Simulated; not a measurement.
# N on W (Tungsten) (100), part 2 of 4

The task, for W (Tungsten): prepare the clean (100) slab, then find where and how strongly N adsorbs.

DFT PBE+D3(BJ), scalar-relativistic, plane waves, PAW. The steps go on from the part before.

**4. N at the top (W) site**

Input file input.yaml:

```yaml
crystal:
  lattice:
    - [4.4681931528, 0.0, 0.0]
    - [0.0, 4.4681931528, 0.0]
    - [0.0, 0.0, 25.3189793559]
  atoms:
    - { symbol: W, position: [0.0, 0.5, 0.3357165342] }
    - { symbol: W, position: [0.5, 0.0, 0.3357165342] }
    - { symbol: W, position: [0.0, 0.0, 0.3981102357] }
    - { symbol: W, position: [0.5, 0.5, 0.3981102357] }
    - { symbol: W, position: [0.0, 0.5, 0.4598529657] }
    - { symbol: W, position: [0.5, 0.0, 0.4598529657] }
    - { symbol: W, position: [0.0, 0.0, 0.5243553536] }
    - { symbol: W, position: [0.5, 0.5, 0.5243553536] }
    - { symbol: W, position: [0.0, 0.5, 0.5803592391] }
    - { symbol: W, position: [0.5, 0.0, 0.5803592391] }
    - { symbol: "N", position: [0.5, 0.0, 0.6727800262] }
basis:
  ecutwfc: 420
kpoints:
  mp_grid: { grid: [7, 7, 1] }
hamiltonian:
  xc: pbe
  dispersion: d3bj
scf:
  occupations: { method: gaussian, width: 0.1 }
output:
  forces: true
  eigenvalues: true
  write_density: true
  write_potential: true
  elf: true
  volumetric_format: npy
relax:
  adjacent_minimum: "off"
  f_tol: 0.03
  max_steps: 70
  constraints: [{ sites: [0, 1, 2, 3] }]
efield:
  axis: 3
  dipole_correction: true
```

The run is started by

```bash
dft run input.yaml --threads 2 --pin off --max-ram 5120MiB --backend cpu --events-out ev --progress --plain --runs-dir out
```

The log of the run:

```text
Warning: RAYON_NUM_THREADS=2 ignored (pool sized by the plan → 2); use --threads N
Engine: dft, x86_64-unknown-linux-gnu
Pseudopotentials: kind: paw
Pseudopotential: W, paw, valence charge 14, recommended cutoff 420 eV (normal), W.paw
Pseudopotential: N, paw, valence charge 5, recommended cutoff 420 eV (normal), N.paw
Functional definition: PBE
  parameter kappa = 0.804
  parameter beta = 0.06672455060314922
  exchange = pbe_x(kappa = kappa, mu = beta*pi^2/3)
  correlation = pbe_c(beta = beta)
Crystal: 11 atoms, lattice volume = 505.487 Å³
Basis set: ecut = 420 eV, 9941 PW (Γ), exchange–correlation on 60×60×360 points (8 copies of the dense FFT grid, shifted against one another)
Bands: 87, of which v1, the nominal top of the filled ones, is band 73 counted from 1 (72 counted from 0)
Symmetry: 8 space group operations
Space group: P4mm (ITA 99), of the structure as read, at distance tolerance 8.0e-5 Å
k-points: 10 of 49
Non-local potential: W, projectors of the file, l = 0: 3, l = 1: 2, l = 2: 2, l = 3: 1
Non-local potential: N, projectors of the file, l = 0: 2, l = 1: 2, l = 2: 1
PAW form: soft (Blöchl's): semilocal exchange-correlation on the pseudo side does not see the compensation charge
PAW one-centre angular grid: W, 590 points (default); XC on 64 Gauss nodes
PAW one-centre angular grid: N, 110 points (default); XC on 64 Gauss nodes
Initial density: superposition of atomic densities (neutral atoms: chi_scale 0, normalization atom), corrected by the library's trained network
Initial wavefunctions: pseudopotential atomic-orbital guess
Functional: x = pbe(κ = 0.804, μ = 0.2195149727645171), c = pbe(β = 0.06672455060314922)
SCF iter   1: F=—  HF=-104223.900170 eV  |F-HF|=—  |Δ(HF+E_count)|=         —  Δρ=1.91e-2  dr2=1.40e1  ethr=1.77e-3  p=-0.388 e·Å  D=-1.39e-1 V/Å  ΔV_dip=3.52 eV  dr2_dipole=5.59e0  V_vac-E_F(+/−)=7.80/4.28 eV  ⟨swp⟩=10.3  Hψ=4418  notcnv=0
efield: sawtooth ramp at fractional position 0.9542 (placed from the atoms, in the widest stretch of the axis that holds none; the zero of the levels goes with the place), width 0.1000; the density the first Hamiltonian is built on has a dipole p = -0.388 e·Å; the dipole correction subtracts the counter field D = -1.39e-1 V/Å, which shifts the + side's vacuum level by +3.52 eV against the − side's; the planar-averaged density in the ramp window peaks in size at 4.7e-5 e/Å³
preconditioner: auto → LDOS  [metal: Δε(μ)=0.010 eV  Ē_g=4.475 eV  σ=0.100 eV  W_gap=0.05  n_scr=96 (ndim 8)  ℏωp=13.3 eV  f_vac=0.574  D(μ)=15.67/eV (n_scr^D=122)  β→1.0]
SCF iter   2: F=—  HF=-104223.712216 eV  |F-HF|=—  |Δ(HF+E_count)|=   1.88e-1  Δρ=1.21e-2  dr2=8.64e-1  ethr=1.77e-3  p=-0.360 e·Å  D=-1.29e-1 V/Å  ΔV_dip=3.26 eV  dr2_dipole=2.47e-2  V_vac-E_F(+/−)=7.56/4.30 eV  ⟨swp⟩=2.3  Hψ=1426  notcnv=0  defer=68
SCF iter   3: F=—  HF=-104223.647791 eV  |F-HF|=—  |Δ(HF+E_count)|=   6.44e-2  Δρ=1.85e-3  dr2=5.30e-2  ethr=5.96e-4  p=-0.357 e·Å  D=-1.28e-1 V/Å  ΔV_dip=3.24 eV  dr2_dipole=1.83e-2  V_vac-E_F(+/−)=7.52/4.28 eV  ⟨swp⟩=2.0  Hψ=1194  notcnv=0  defer=68
SCF iter   4: F=—  HF=-104223.649243 eV  |F-HF|=—  |Δ(HF+E_count)|=   1.45e-3  Δρ=6.55e-4  dr2=5.68e-3  ethr=3.65e-5  p=-0.353 e·Å  D=-1.26e-1 V/Å  ΔV_dip=3.20 eV  dr2_dipole=1.24e-3  V_vac-E_F(+/−)=7.46/4.26 eV  ⟨swp⟩=2.0  Hψ=1065  notcnv=0  defer=68
SCF iter   5: F=—  HF=-104223.649317 eV  |F-HF|=—  |Δ(HF+E_count)|=   7.41e-5  Δρ=2.43e-4  dr2=1.07e-3  ethr=3.92e-6  p=-0.353 e·Å  D=-1.26e-1 V/Å  ΔV_dip=3.20 eV  dr2_dipole=3.99e-4  V_vac-E_F(+/−)=7.44/4.25 eV  ⟨swp⟩=2.0  Hψ=1190  notcnv=0  defer=65
SCF iter   6: F=—  HF=-104223.649389 eV  |F-HF|=—  |Δ(HF+E_count)|=   7.21e-5  Δρ=5.91e-5  dr2=3.66e-5  ethr=7.35e-7  p=-0.352 e·Å  D=-1.26e-1 V/Å  ΔV_dip=3.19 eV  dr2_dipole=2.61e-10  V_vac-E_F(+/−)=7.43/4.24 eV  ⟨swp⟩=2.0  Hψ=878  notcnv=0  defer=65
SCF iter   7: F=-104223.649402 eV  HF=-104223.649402 eV  |F-HF|=2.81e-7  |Δ(HF+E_count)|=   1.26e-5  Δρ=1.88e-5  dr2=2.77e-6  ethr=1.55e-8  p=-0.352 e·Å  D=-1.26e-1 V/Å  ΔV_dip=3.19 eV  dr2_dipole=2.34e-7  V_vac-E_F(+/−)=7.43/4.24 eV  ⟨swp⟩=29.7  Hψ=11201  notcnv=0
SCF 1 converged in 7 iterations: F = -104223.649402 eV  dr2 = 2.77e-6
relax step   1: F+E_penalty+E_count = -104223.64940202 eV  Δ(F+E_penalty+E_count) = +0.000e0 eV  max|allowed force component| = 6.675e0 eV/Å  Δτ_max = 0.0000 Å  (7 SCF iters, dr2 threshold 2.25e-5 eV, accepted)
[... from here on, the SCF cycles and remarks between the steps are left out ...]
relax step   2: F+E_penalty+E_count = -104226.11861662 eV  Δ(F+E_penalty+E_count) = -2.469e0 eV  max|allowed force component| = 5.905e0 eV/Å  Δτ_max = 0.1949 Å  (11 SCF iters, dr2 threshold 1.00e-4 eV, accepted)
relax step   3: F+E_penalty+E_count = -104226.67790505 eV  Δ(F+E_penalty+E_count) = -5.593e-1 eV  max|allowed force component| = 6.816e0 eV/Å  Δτ_max = 0.1903 Å  (6 SCF iters, dr2 threshold 1.00e-4 eV, accepted)
relax step   4: F+E_penalty+E_count = -104226.91561857 eV  Δ(F+E_penalty+E_count) = -2.377e-1 eV  max|allowed force component| = 2.624e0 eV/Å  Δτ_max = 0.1507 Å  (6 SCF iters, dr2 threshold 1.00e-4 eV, accepted)
relax step   5: F+E_penalty+E_count = -104226.97980338 eV  Δ(F+E_penalty+E_count) = -6.418e-2 eV  max|allowed force component| = 8.956e-1 eV/Å  Δτ_max = 0.1725 Å  (6 SCF iters, dr2 threshold 1.00e-4 eV, accepted)
relax step   6: F+E_penalty+E_count = -104227.01815372 eV  Δ(F+E_penalty+E_count) = -3.835e-2 eV  max|allowed force component| = 5.119e-2 eV/Å  Δτ_max = 0.0829 Å  (5 SCF iters, dr2 threshold 9.34e-5 eV, accepted)
relax step   7: F+E_penalty+E_count = -104227.01817065 eV  Δ(F+E_penalty+E_count) = -1.693e-5 eV  max|allowed force component| = 5.094e-2 eV/Å  Δτ_max = 0.0000 Å  (5 SCF iters, accepted)
relax step   8: F+E_penalty+E_count = -104227.01837073 eV  Δ(F+E_penalty+E_count) = -2.001e-4 eV  max|allowed force component| = 8.320e-3 eV/Å  Δτ_max = 0.0052 Å  (6 SCF iters, accepted)
WARN: The output density's exchange-correlation potential varies sharply where the density is thin. Do not read a vacuum level from v_tot or v_xc, or from such a field of the output density. On a cell that repeats whose density bears no net charge and no dipole along the vacuum's axis use v_es (v_loc + v_h of the components); under efield.dipole_correction with no amplitude use v_es + v_field, which holds any external_charges[].barrier, or the levels of the report's work_function block, which leave it out; under a non-zero efield.amplitude the vacuum is tilted and has no level; on a cell that repeats and bears such a dipole with no correction it is tilted too, and efield.dipole_correction with no amplitude gives each side of its ramp a level where efield: is served; in a cell that repeats whose density bears a net charge (total_charge, or a fill off its count) it is curved and has none; of a slab under crystal.periodic whose density bears no net charge use v_es, which has a level on each side, short of where the two are joined; of another it falls or rises all the way out and has none; of a slab beside external_charges read slab_vacuum_level instead, which it has where they leave it neutral. The grid or the basis barely resolves most such structure, and the values can differ between equally converged runs; as a rule a tighter scf.convergence.dr2_threshold does not remove it. Where the density itself ripples (under the LDA too) a higher basis.ecutwfc lessens it. The files hold the spikes' plane waves up to the density's cutoff. Files: v_tot_of_output_density and the like, and their columns of v_z.tsv (output.write_potential); v_xc_of_output_density and the like, and their columns of v_comp_z.tsv (output.write_potential_components). Measured: with its Gaussian average of σ = 0.25 Å subtracted twice, the exchange-correlation potential is over 0.1 eV at 141 of the grid points where the equally averaged density (valence and model cores) is under 1e-3 e/Å³, and 0.277 eV at the most among them, at an averaged density of 9.3e-4 e/Å³. The input density's (outcome.potential() and, of a run that writes arrays, v_tot and v_xc) is over 0.1 eV, so measured, at 154 points of its own thin density, 0.322 eV at the most. See output.write_potential in the manual, Limitations
SCF converged after 6 iterations
Free energy (F): -104227.018371 eV
Harris-Foulkes:  -104227.018371 eV  (|F-HF|=3.08e-8)
Internal energy: -104226.948654 eV  (E = F + TS)
E sigma→0 (E₀):  -104226.983512 eV
Entropy (-TS):   -0.069717 eV (-6.338 meV/atom)
Fermi energy:    3.373712 eV
Dipole field:    D = -0.117724 V/Å  (p = -0.328861 e·Å, saw-weighted, corrected)
Work function:   Φ+ = 7.1441 eV   Φ− = 4.1634 eV
Levels:          The Fermi level and band energies are counted from a zero that moves with the ramp; work functions are not
--- Per-component energies (eV) ---
  E_band       = -3462.478382
  E_kinetic    = 4603.661402
  E_local      = -186987.068570  (includes V_loc(G=0)·N_el)
  E_nonlocal   = 61.293842
  E_hartree    = 91293.661255
  E_xc         = -2713.793435
  E_vxc        = -2443.267344  (∫ρ·V_xc dr)
  E_paw        = -85752.307368  (= ΣΔE_a)
  E_vpaw       = -1268.682111  (= ΣTr[D̂ρ^β])
  E_aug_tail   = -0.000510  (compensation charges beyond the density's cutoff)
  E_efield     = 0.019357  (sawtooth field / dipole correction)
  E_vefield    = -15.732013  (∫n·V_field dr)
  E_ewald      = 75272.442299
  E_disp       = -4.856926  (pairwise vdW)
  E_smearing   = -0.069717  (= −TS)
  E_closure    = -0.000000  (closes the sum)
  Σ components = -104227.018371   (vs F -104227.018371, Δ=0.00e0)
--- Forces (eV/Å), atoms counted from 1 ---
  atom   1  W     -0.00000000     0.00000000     1.33376779
  atom   2  W     -0.00000000     0.00000000     1.54144101
  atom   3  W      0.00000000     0.00000000    -1.43657905
  atom   4  W      0.00000000     0.00000000    -1.43657905
  atom   5  W     -0.00000000     0.00000000    -0.00129074
  atom   6  W     -0.00000000     0.00000000     0.00147125
  atom   7  W     -0.00000000     0.00000000     0.00211210
  atom   8  W     -0.00000000     0.00000000     0.00211210
  atom   9  W     -0.00000000     0.00000000    -0.00832017
  atom  10  W      0.00000000     0.00000000    -0.00050723
  atom  11  N     -0.00000000     0.00000000     0.00232395
  max |Σ_I F_I| component: 4.80e-5 eV/Å
--- Band table (eV; the first three rows and the last of 10) ---
  k-point 0: bands = ["-70.5873", "-70.5216", "-70.5151", "-70.4715", "-70.4483", "-70.3322", "-70.3122", "-70.1645", "-70.1636", "-69.8787", "-35.3325", "-35.3325", "-35.0593", "-35.0593", "-35.0401", "-34.9662", "-34.9547", "-34.9396", "-34.9396", "-34.8293", "-34.8072", "-34.8072", "-34.7073", "-34.6658", "-34.6658", "-34.5740", "-34.5261", "-34.4442", "-34.4442", "-34.3948", "-34.3775", "-34.3358", "-34.3358", "-34.2331", "-34.2331", "-34.1442", "-34.1262", "-34.1262", "-34.0396", "-34.0396", "-8.6765", "-5.2723", "-3.3567", "-2.0208", "-1.8524", "-1.8312", "-1.7111", "-1.2342", "-0.6082", "-0.5986", "-0.4425", "0.0076", "0.0076", "0.1786", "0.3178", "0.3178", "0.9205", "0.9205", "1.0184", "1.1341", "1.9534", "1.9534", "2.2762", "2.4023", "2.4023", "2.7061", "2.7061", "2.7724", "3.0924", "3.1153", "3.1153", "3.2623", "3.8440", "4.0345", "4.0345", "4.6316", "5.0109", "5.1772", "5.1772", "5.2918", "5.3231", "5.6148", "5.6148", "6.1711", "6.1754", "6.3510", "6.7174"]
[... 3 lines left out ...]
--- Relaxed structure (8 steps of the walk, 8 accepted, 0 SCFs on fresh bases) ---
  F+E_penalty+E_count = -104227.01837073 eV   max|allowed force component| = 8.320e-3 eV/Å
  atoms:
    - { symbol: W, position: [0.0, 0.5, 0.3357165342000001] }
    - { symbol: W, position: [0.5, 0.0, 0.3357165342000001] }
    - { symbol: W, position: [0.0, 0.0, 0.3981102357] }
    - { symbol: W, position: [0.5, 0.5, 0.3981102357] }
    - { symbol: W, position: [-1.1028333266119207e-35, 0.5, 0.46053335091338615] }
    - { symbol: W, position: [0.5, 0.0, 0.4602909349033125] }
    - { symbol: W, position: [-2.155155203150013e-35, 0.0, 0.523900206546006] }
    - { symbol: W, position: [0.5, 0.5, 0.523900206546006] }
    - { symbol: W, position: [-4.17561320610315e-35, 0.5, 0.5805952247277155] }
    - { symbol: W, position: [0.5, 0.0, 0.5921602066230003] }
    - { symbol: N, position: [0.5, 0.0, 0.6596953581197085] }
```

Run time: 2.8 min. Hardware: 2 threads of Intel Xeon Platinum 8375C at 2.90GHz (Ice Lake), shared host; peak memory 1 GiB.

Relaxation path:

```csv
step,energy from step 1 (eV/cell),largest force component (eV/Å)
1,0.0000,6.6752
2,-2.4692,5.9054
3,-3.0285,6.8158
4,-3.2662,2.6245
5,-3.3304,0.8956
6,-3.3688,0.0512
7,-3.3688,0.0509
8,-3.3690,0.0083
```

Step 1 is the start.

From the log: work function 7.14 eV (top face), 4.16 eV (bottom face); dipole along +c -0.329 e·Å per cell.

Density in a lattice plane of the grid's cell (edges 4.47 and 25.32 Å, at 0.000 of the third edge), which holds W and N.

Values in e/Å³, 12 rows by 6 columns:
```
0.00 0.00 0.00 0.00 0.00 0.00
0.00 0.00 0.00 0.00 0.00 0.00
0.00 0.00 0.00 0.00 0.00 0.00
0.01 0.04 0.73 3.75 0.73 0.04
0.19 0.24 1.97 4.97 1.97 0.24
3.58 0.94 0.41 0.63 0.41 0.94
4.81 1.31 0.36 0.41 0.36 1.31
0.16 0.22 2.27 4.18 2.27 0.22
0.01 0.01 0.01 0.01 0.01 0.01
0.00 0.00 0.00 0.00 0.00 0.00
0.00 0.00 0.00 0.00 0.00 0.00
0.00 0.00 0.00 0.00 0.00 0.00
```
Columns run along the first of these edges and rows up along the second, over one cell in 6 and 12 even steps from the bottom left corner. Atoms in the plane (fractional): W at (0.50, 0.34), W at (0.00, 0.40), W at (0.50, 0.46), W at (1.00, 0.52), W at (0.50, 0.59), N at (0.50, 0.66).

ELF in the same plane.

Ten even steps from '0' (0.00) to '9' (0.89):
```
000000
000000
000000
000000
000100
018981
028482
436263
632223
743234
246364
064446
145554
332423
110001
000000
000000
000000
000000
000000
```
Columns run along the first of these edges and rows up along the second, over one cell in 6 and 20 even steps from the bottom left corner. Atoms in the plane (fractional): W at (0.50, 0.34), W at (0.00, 0.40), W at (0.50, 0.46), W at (1.00, 0.52), W at (0.50, 0.59), N at (0.50, 0.66).

Both are smooth fields of the valence electrons: close to the nuclei they are not physical.

Maxima of ELF outside the ion cores: 0.93 beside N, off the lines to its neighbours, 0.8 Å from N; 0.79 in the shell around N, 0.6 Å from N; 0.55 between the atoms, 1.7 Å from W.

(Part 2 of 4 ends here.)
